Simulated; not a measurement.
# TlGaF6: ab initio molecular dynamics, part 2 of 2

The task, for TlGaF6: run short molecular dynamics at set temperatures.

DFT PBEsol, scalar-relativistic, plane waves, PAW. The steps go on from the part before.

### Step 7. The last frame on a finer mesh

Input file input.yaml:

```yaml
crystal:
  lattice:
    - [-2.5983837998, -4.5005327588, 0.0]
    - [2.5983837998, -1.5001775863, -4.8225806548]
    - [5.1967675995, -3.0003551725, 4.8225806548]
  atoms:
    - { symbol: Tl, position: [0.4810616925, 0.5254702804, 0.5038120987] }
    - { symbol: Tl, position: [0.0191526744, 0.9789733657, 0.0093681855] }
    - { symbol: Ga, position: [0.5237124832, 0.4800413426, 0.9935238913] }
    - { symbol: Ga, position: [0.9826836787, 0.0334714551, 0.4983138869] }
    - { symbol: F, position: [0.2486187399, 0.2820853004, 0.0785445652] }
    - { symbol: F, position: [0.6715670766, 0.8820647302, 0.5820425588] }
    - { symbol: F, position: [0.6552404931, 0.5559903261, 0.2122803056] }
    - { symbol: F, position: [0.0337168194, 0.0165319356, 0.7288255633] }
    - { symbol: F, position: [0.7555691841, 0.2155456154, 0.9541497198] }
    - { symbol: F, position: [0.169733162, 0.7259980183, 0.4629354427] }
    - { symbol: F, position: [0.4127947928, 0.3746330861, 0.7505242297] }
    - { symbol: F, position: [0.8841426209, 0.0024721305, 0.2578487314] }
    - { symbol: F, position: [0.2232788897, 0.6580142401, 0.0080437393] }
    - { symbol: F, position: [0.8488521427, 0.3508714831, 0.4999749522] }
    - { symbol: F, position: [0.7662515872, 0.6656820092, 0.9148916807] }
    - { symbol: F, position: [0.3044548558, 0.1727163511, 0.4381032227] }
basis:
  ecutwfc: 420
kpoints:
  mp_grid: { grid: [6, 4, 4] }
hamiltonian:
  xc: pbesol
scf:
  occupations: { method: fermi_dirac, width: 0.1551 }
output:
  forces: true
  stress: true
  eigenvalues: true
  populations: true
  write_density: true
  write_potential: true
  elf: true
  volumetric_format: npy
```

On the command line:

```sh
$ dft run input.yaml --threads 4 --pin off --max-ram 5120MiB --backend cpu --events-out ev --progress --plain --runs-dir out
```

Standard output:

```text
Warning: RAYON_NUM_THREADS=4 ignored (pool sized by the plan → 4); use --threads N
band count auto-derived: 86 (N_el = 136.0; filled up to band 68; 84 by the electrons, moments and atoms)
Engine: dft, aarch64-unknown-linux-gnu
Pseudopotentials: kind: paw
Pseudopotential: Tl, paw, valence charge 13, recommended cutoff 420 eV (normal), Tl.paw
Pseudopotential: Ga, paw, valence charge 13, recommended cutoff 420 eV (normal), Ga.paw
Pseudopotential: F, paw, valence charge 7, recommended cutoff 420 eV (normal), F.paw
Functional definition: PBEsol
  exchange = pbesol_x
  correlation = pbesol_c
Crystal: 16 atoms, lattice volume = 225.583 Å³
Basis set: ecut = 420 eV, 4403 PW (Γ), exchange–correlation on 72×80×108 points (8 copies of the dense FFT grid, shifted against one another)
Bands: 86, of which v1, the nominal top of the filled ones, is band 68 counted from 1 (67 counted from 0)
Symmetry: 1 space group operations
Space group: P1 (ITA 1), of the structure as read, at distance tolerance 6.1e-5 Å
k-points: 52 of 96 (time reversal used)
Non-local potential: Tl, projectors of the file, l = 0: 2, l = 1: 2, l = 2: 2, l = 3: 1
Non-local potential: Ga, projectors of the file, l = 0: 2, l = 1: 2, l = 2: 3, l = 3: 1
Non-local potential: F, projectors of the file, l = 0: 2, l = 1: 2, l = 2: 1
PAW form: soft (Blöchl's): semilocal exchange-correlation on the pseudo side does not see the compensation charge
PAW frozen core: Tl, regenerated for the run's functional, and the local potential with it (the file was generated under x = pbe(κ = 0.804, μ = 0.2195149727645171), c = pbe(β = 0.06672455060314922))
PAW frozen core: Ga, regenerated for the run's functional, and the local potential with it (the file was generated under x = pbe(κ = 0.804, μ = 0.2195149727645171), c = pbe(β = 0.06672455060314922))
PAW frozen core: F, regenerated for the run's functional, and the local potential with it (the file was generated under x = pbe(κ = 0.804, μ = 0.2195149727645171), c = pbe(β = 0.06672455060314922))
PAW one-centre angular grid: Tl, 590 points (default); XC on 64 Gauss nodes
PAW one-centre angular grid: Ga, 590 points (default); XC on 64 Gauss nodes
PAW one-centre angular grid: F, 110 points (default); XC on 64 Gauss nodes
Initial density: superposition of atomic densities (neutral atoms: chi_scale 0, normalization atom), corrected by the library's trained network
Initial wavefunctions: pseudopotential atomic-orbital guess
Functional: x = pbesol(κ = 0.804, μ = 0.12345679012345678), c = pbesol(β = 0.046)
SCF iter   1: F=—  HF=-39682.814907 eV  |F-HF|=—  |Δ(HF+E_count)|=         —  Δρ=1.39e-2  dr2=2.57e-1  ethr=1.77e-3  ⟨swp⟩=5.3  Hψ=16199  notcnv=0  defer=196
preconditioner: auto → Resta (q_TF=auto, 2.508 Å⁻¹)  ε∞=3.5  [insulator: Δε(μ)=2.226 eV  Ē_g=18.094 eV  σ=0.155 eV  W_gap=0.99  n_scr=54 (ndim 8)  ℏωp=28.8 eV  f_vac=0.213  D(μ)=0.00/eV (n_scr^D=0)  ε∞_Penn≈3.5]
SCF iter   2: F=—  HF=-39682.741712 eV  |F-HF|=—  |Δ(HF+E_count)|=   7.32e-2  Δρ=2.19e-3  dr2=5.93e-3  ethr=1.89e-4  ⟨swp⟩=2.0  Hψ=7522  notcnv=0  defer=469
SCF iter   3: F=—  HF=-39682.740948 eV  |F-HF|=—  |Δ(HF+E_count)|=   7.64e-4  Δρ=8.83e-4  dr2=1.48e-3  ethr=4.36e-6  ⟨swp⟩=2.2  Hψ=6946  notcnv=0  defer=469
SCF iter   4: F=—  HF=-39682.741176 eV  |F-HF|=—  |Δ(HF+E_count)|=   2.28e-4  Δρ=4.21e-4  dr2=3.04e-4  ethr=1.09e-6  ⟨swp⟩=2.0  Hψ=6911  notcnv=0  defer=469
SCF iter   5: F=—  HF=-39682.741159 eV  |F-HF|=—  |Δ(HF+E_count)|=   1.63e-5  Δρ=1.23e-4  dr2=3.72e-5  ethr=2.23e-7  ⟨swp⟩=2.0  Hψ=6960  notcnv=0  defer=469
SCF iter   6: F=—  HF=-39682.741285 eV  |F-HF|=—  |Δ(HF+E_count)|=   1.26e-4  Δρ=6.04e-5  dr2=7.58e-6  ethr=2.74e-8  ⟨swp⟩=2.0  Hψ=7189  notcnv=0  defer=469
SCF iter   7: F=—  HF=-39682.741287 eV  |F-HF|=—  |Δ(HF+E_count)|=   1.80e-6  Δρ=2.49e-5  dr2=1.46e-6  ethr=5.58e-9  ⟨swp⟩=2.0  Hψ=7412  notcnv=0  defer=469
SCF iter   8: F=—  HF=-39682.741288 eV  |F-HF|=—  |Δ(HF+E_count)|=   1.10e-6  Δρ=7.14e-6  dr2=1.42e-7  ethr=1.07e-9  ⟨swp⟩=2.0  Hψ=6250  notcnv=0  defer=469
SCF iter   9: F=-39682.741288 eV  HF=-39682.741288 eV  |F-HF|=1.11e-8  |Δ(HF+E_count)|=   1.81e-7  Δρ=5.88e-6  dr2=5.50e-8  ethr=7.35e-11  ⟨swp⟩=14.3  Hψ=31705  notcnv=0
SCF 1 converged in 9 iterations: F = -39682.741288 eV  dr2 = 5.50e-8
SCF converged after 9 iterations
Free energy (F): -39682.741288 eV
Harris-Foulkes:  -39682.741288 eV  (|F-HF|=1.11e-8)
Internal energy: -39682.740743 eV  (E = F + TS)
E sigma→0 (E₀):  -39682.741016 eV
Entropy (-TS):   -0.000545 eV (-0.034 meV/atom)
Fermi energy:    3.316071 eV
--- Per-component energies (eV) ---
  E_band       = -788.865102
  E_kinetic    = 3387.521323
  E_local      = -14645.540370  (includes V_loc(G=0)·N_el)
  E_nonlocal   = 2407.002576
  E_hartree    = 5950.831799
  E_xc         = -1515.309332
  E_vxc        = -1590.592130  (∫ρ·V_xc dr)
  E_paw        = -26313.689783  (= ΣΔE_a)
  E_vpaw       = -2248.944527  (= ΣTr[D̂ρ^β])
  E_aug_tail   = 0.024377  (compensation charges beyond the density's cutoff)
  E_ewald      = -8955.893131
  E_core_change = 2.311797  (= ΣΔE_core)
  E_smearing   = -0.000545  (= −TS)
  E_closure    = 0.000000  (closes the sum)
  Σ components = -39682.741288   (vs F -39682.741288, Δ=0.00e0)
--- Forces (eV/Å), atoms counted from 1 ---
  atom   1  Tl    -0.86675312    -1.10269842     0.32081151
  atom   2  Tl    -2.29839079    -0.13019100     0.20872453
  atom   3  Ga    -0.81136388     1.14104840     1.03176448
  atom   4  Ga    -0.04360024     0.25401990    -0.09168349
  atom   5  F     -0.51945961    -0.88478700     0.33239666
  atom   6  F     -0.96614541     0.85138099    -0.20210462
  atom   7  F      1.18130603    -0.04498133     0.78854105
  atom   8  F     -0.25899983    -1.38355063     0.04518552
  atom   9  F      1.45746316     1.38332885    -1.10855812
  atom  10  F      0.54775243     0.99339390    -0.91939972
  atom  11  F      0.42032474    -0.53614119    -0.25949364
  atom  12  F      1.65194745    -0.23701967     1.45348322
  atom  13  F      0.45412564    -0.57915584    -0.90118629
  atom  14  F      0.08542387    -0.06031955     0.52207891
  atom  15  F     -0.06209894    -0.10820254    -1.25653106
  atom  16  F      0.02843888     0.44383592     0.03594718
  max |Σ_I F_I| component: 3.92e-5 eV/Å
--- Stress (GPa, compression-positive) ---
        4.670316       0.493175      -1.521403
        0.493176       3.444347      -2.690066
       -1.521402      -2.690066       2.409558
  P = ⅓ Tr σ = 3.5081 GPa (35.081 kbar)
--- Band table (eV; the first three rows and the last of 52) ---
  k-point 0: bands = ["-19.6280", "-19.4429", "-19.2347", "-18.9447", "-18.8147", "-18.6862", "-18.6414", "-18.4929", "-18.3843", "-18.2295", "-18.1134", "-17.9632", "-10.0622", "-9.9855", "-9.9573", "-9.9522", "-9.9174", "-9.6077", "-9.5162", "-9.4899", "-9.4689", "-9.4504", "-7.1743", "-6.8473", "-6.7053", "-6.6919", "-6.6391", "-6.6199", "-6.6008", "-6.5770", "-6.5548", "-6.4698", "-4.9724", "-3.5046", "-2.3768", "-2.2635", "-2.2325", "-2.1469", "-1.6905", "-1.6326", "-1.2607", "-0.6559", "-0.5167", "-0.4561", "-0.3859", "-0.1233", "-0.0881", "-0.0046", "0.2061", "0.3559", "0.3869", "0.4519", "0.4905", "0.6434", "0.7127", "0.8433", "0.8977", "0.9333", "0.9865", "1.0261", "1.1582", "1.1953", "1.2747", "1.3293", "1.4360", "1.4972", "1.6850", "1.8355", "4.1791", "6.0378", "9.7280", "10.4816", "10.6554", "11.7095", "11.8067", "12.1761", "12.4491", "12.6575", "13.1812", "14.0593", "14.7301", "15.0278", "15.1998", "15.4614", "15.7064", "16.3519"]
  k-point 1: bands = ["-19.6024", "-19.4614", "-19.2414", "-18.9480", "-18.8134", "-18.6847", "-18.6436", "-18.4898", "-18.3883", "-18.2248", "-18.1180", "-17.9640", "-10.0486", "-9.9825", "-9.9528", "-9.9470", "-9.9161", "-9.6069", "-9.5158", "-9.4876", "-9.4659", "-9.4488", "-7.1362", "-6.8863", "-6.7080", "-6.6971", "-6.6693", "-6.6112", "-6.6002", "-6.5814", "-6.5543", "-6.4713", "-4.8705", "-3.8474", "-2.3875", "-2.2738", "-2.2415", "-2.0756", "-1.6823", "-1.5671", "-1.0147", "-0.6604", "-0.4997", "-0.4438", "-0.3445", "-0.2464", "-0.0066", "0.0777", "0.1725", "0.2957", "0.4467", "0.4685", "0.5055", "0.6287", "0.7078", "0.8042", "0.8371", "0.9520", "0.9773", "1.0371", "1.1350", "1.1749", "1.2097", "1.3112", "1.4217", "1.4872", "1.6777", "1.8323", "4.4328", "5.8174", "9.4900", "10.2556", "10.8579", "11.6511", "12.0582", "12.3152", "12.5504", "12.7387", "13.2011", "14.0825", "14.6783", "14.9966", "15.1372", "15.2784", "15.8092", "16.2925"]
  k-point 2: bands = ["-19.5623", "-19.4948", "-19.2477", "-18.9512", "-18.8119", "-18.6832", "-18.6460", "-18.4866", "-18.3923", "-18.2199", "-18.1229", "-17.9646", "-10.0387", "-9.9803", "-9.9523", "-9.9349", "-9.9129", "-9.6063", "-9.5155", "-9.4859", "-9.4630", "-9.4464", "-7.0556", "-6.9768", "-6.7205", "-6.6988", "-6.6798", "-6.6078", "-6.6000", "-6.5862", "-6.5527", "-6.4728", "-4.6837", "-4.2224", "-2.3788", "-2.2899", "-2.2462", "-2.0539", "-1.6773", "-1.5431", "-0.7062", "-0.6500", "-0.5273", "-0.4446", "-0.3364", "-0.1039", "-0.0551", "0.0795", "0.1823", "0.2294", "0.4073", "0.4754", "0.5421", "0.6125", "0.7321", "0.7602", "0.8259", "0.9514", "0.9843", "1.0239", "1.0682", "1.1242", "1.2140", "1.2895", "1.4100", "1.4759", "1.6701", "1.8288", "4.8233", "5.4527", "9.3442", "10.0480", "10.9294", "11.8510", "12.1323", "12.4144", "12.6310", "12.6619", "13.4115", "14.2569", "14.5676", "14.8656", "15.0128", "15.1720", "15.7818", "16.0948"]
  k-point 51: bands = ["-19.4828", "-19.3514", "-19.2277", "-19.0084", "-18.8835", "-18.8148", "-18.6370", "-18.5230", "-18.3717", "-18.2196", "-18.1135", "-17.9829", "-10.0361", "-9.9828", "-9.9534", "-9.9245", "-9.9131", "-9.6331", "-9.5130", "-9.4844", "-9.4613", "-9.4438", "-7.1642", "-7.0630", "-6.8271", "-6.7085", "-6.6947", "-6.6635", "-6.5986", "-6.5961", "-6.5381", "-6.4775", "-3.5298", "-3.3277", "-2.9351", "-2.6599", "-2.3955", "-2.0351", "-1.5390", "-1.4183", "-0.8354", "-0.6940", "-0.5998", "-0.4439", "-0.3516", "-0.2888", "-0.1435", "-0.0821", "0.0243", "0.1817", "0.2566", "0.3087", "0.4929", "0.5477", "0.5915", "0.6929", "0.7928", "0.8461", "0.9041", "0.9488", "1.0970", "1.1610", "1.2267", "1.2660", "1.4188", "1.4738", "1.5431", "1.8103", "5.7562", "6.5759", "9.0277", "9.7263", "10.6172", "10.9686", "11.1813", "12.2223", "12.6962", "13.1117", "14.0441", "14.2392", "14.9557", "15.1129", "15.5624", "15.7613", "15.9864", "16.0799"]
--- Löwdin populations: 16 sites ---
  site symbol       q [e]
     0     Tl     11.6418
     1     Tl     11.5991
     2     Ga     11.7533
     3     Ga     11.7417
     4      F      7.4112
     5      F      7.4071
     6      F      7.4240
     7      F      7.4044
     8      F      7.4002
     9      F      7.3876
    10      F      7.4105
    11      F      7.3916
    12      F      7.3836
    13      F      7.3906
    14      F      7.4127
    15      F      7.4058
  spilling = 0.003198 (of n_electrons = 136.000000)
```

Run time: 69 s. Hardware: 4 threads of an Arm CPU, shared host.

The SCF converged, but the job hit its time limit in the analysis after it, so its record is incomplete and it isn't used below.

### Step 8. What came out

What follows sums up all 2 parts.

| quantity | value |
| --- | --- |
| mean temperature, second half (1800 K run) | 911 K, spread 140 K |
| mean pressure, second half (1800 K run) | 4.4 GPa |
| mean potential energy above the perfect cell (1800 K run) | 121 meV/atom |
| mean square move, first to last frame (1800 K run) | F 0.30, Ga 0.04, Tl 0.04 Å² |
| largest change of the conserved energy (1800 K run) | 0.54 meV/atom |

What this shows: Over the second half of the 1800 K run the temperature averages 911 K, with a standard deviation of 140 K; without a thermostat part of the starting kinetic energy has gone into potential energy. The conserved energy moves by 0.54 meV/atom, 0.2 % of the kinetic energy at the starting temperature, which is small. Among the stored frames no atom gets farther than 1.1 Å from its first place (drift of the whole removed), against a shortest distance of 1.93 Å, so some atoms may be leaving their sites. The trajectories are far too short for converged averages. Spin-orbit coupling is left out, which matters for the bands of Tl.
